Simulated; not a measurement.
# The series with 38 electrons, Sr to Ds⁷²⁺

An exercise on one series of results from a longer session: the logs are not shown, and one member is left open.

Program: a radial shooting solver on a logarithmic mesh, Libxc functionals. Level of theory: Dirac Kohn-Sham, PBE, spin-unpolarised, spherical densities, finite nucleus; open shells are shared between the two j in proportion to 2j + 1. These are calculated values, not measurements, unless marked.

**What is computed**

```
electrons     : 38
ions          : Sr, Pd⁸⁺, Xe¹⁶⁺, Sm²⁴⁺, Yb³²⁺, Pt⁴⁰⁺, Rn⁴⁸⁺, Pu⁵⁶⁺, No⁶⁴⁺, Ds⁷²⁺
configuration : NIST ground configuration of each
```

Set-up of the first run:

The run's settings:

```text
Z 38
configuration [Kr] 5s2
relativity Dirac
functional pbe,pbe
spin unpolarised
j_filling average
nucleus finite rms 4.224 fm
c 137.035999084
```

Among the steps run: Sr, [Kr] 5s2; Pd⁸⁺, [Kr] 4d2; Xe¹⁶⁺, [Kr] 4d2; Sm²⁴⁺, [Kr] 4d2; Yb³²⁺, [Kr] 4d2; Pt⁴⁰⁺, [Kr] 4d2; Rn⁴⁸⁺, [Kr] 4d2; Pu⁵⁶⁺, [Kr] 4d2; No⁶⁴⁺, [Kr] 4d2; Ds⁷²⁺, [Kr] 4d2.

One table of the session follows, with a row left open; its other results are not shown here.

```
  ion  E (hartree)  ε(3d5/2) (eV)  ε(4s1/2) (eV)  ε(4p1/2) (eV)  ε(4p3/2) (eV)
   Sr  -3179.76593        -127.21        -40.883        -23.603        -22.443
 Pd⁸⁺            ?              ?              ?              ?              ?
Xe¹⁶⁺  -7353.86578        -1026.0        -537.63        -487.54        -472.47
Sm²⁴⁺  -10175.7502        -1778.3        -978.47        -910.30        -876.23
Yb³²⁺  -13525.5165        -2724.4        -1549.2        -1461.8        -1394.4
Pt⁴⁰⁺  -17444.5876        -3863.5        -2258.4        -2150.1        -2028.2
Rn⁴⁸⁺  -21988.4566        -5195.0        -3118.1        -2987.3        -2779.4
Pu⁵⁶⁺  -27233.9770        -6719.0        -4145.2        -3989.9        -3650.5
No⁶⁴⁺  -33291.6322        -8435.2        -5363.6        -5182.3        -4644.3
Ds⁷²⁺  -40318.9986       -10343.1        -6807.1        -6601.0        -5764.2
```

Estimate the missing values for Pd⁸⁺.

**Answer.** E (hartree): -5029.08823; ε(3d5/2) (eV): -470.09; ε(4s1/2) (eV): -221.86; ε(4p1/2) (eV): -188.87; ε(4p3/2) (eV): -183.59. In the column «E (hartree)» it lies between Xe¹⁶⁺ (-7353.86578) and Sr (-3179.76593).

From Sr to Ds⁷²⁺ the 4p3/2 level deepens by a factor 257 and shrinks by a factor 6.42. The order of these tabulated levels, which need not hold every outer shell, does not change along the series.

Time and hardware: 10 timed runs behind this took 0.11 to 0.12 s of wall time each (median 0.11 s), on one thread (processor not recorded).
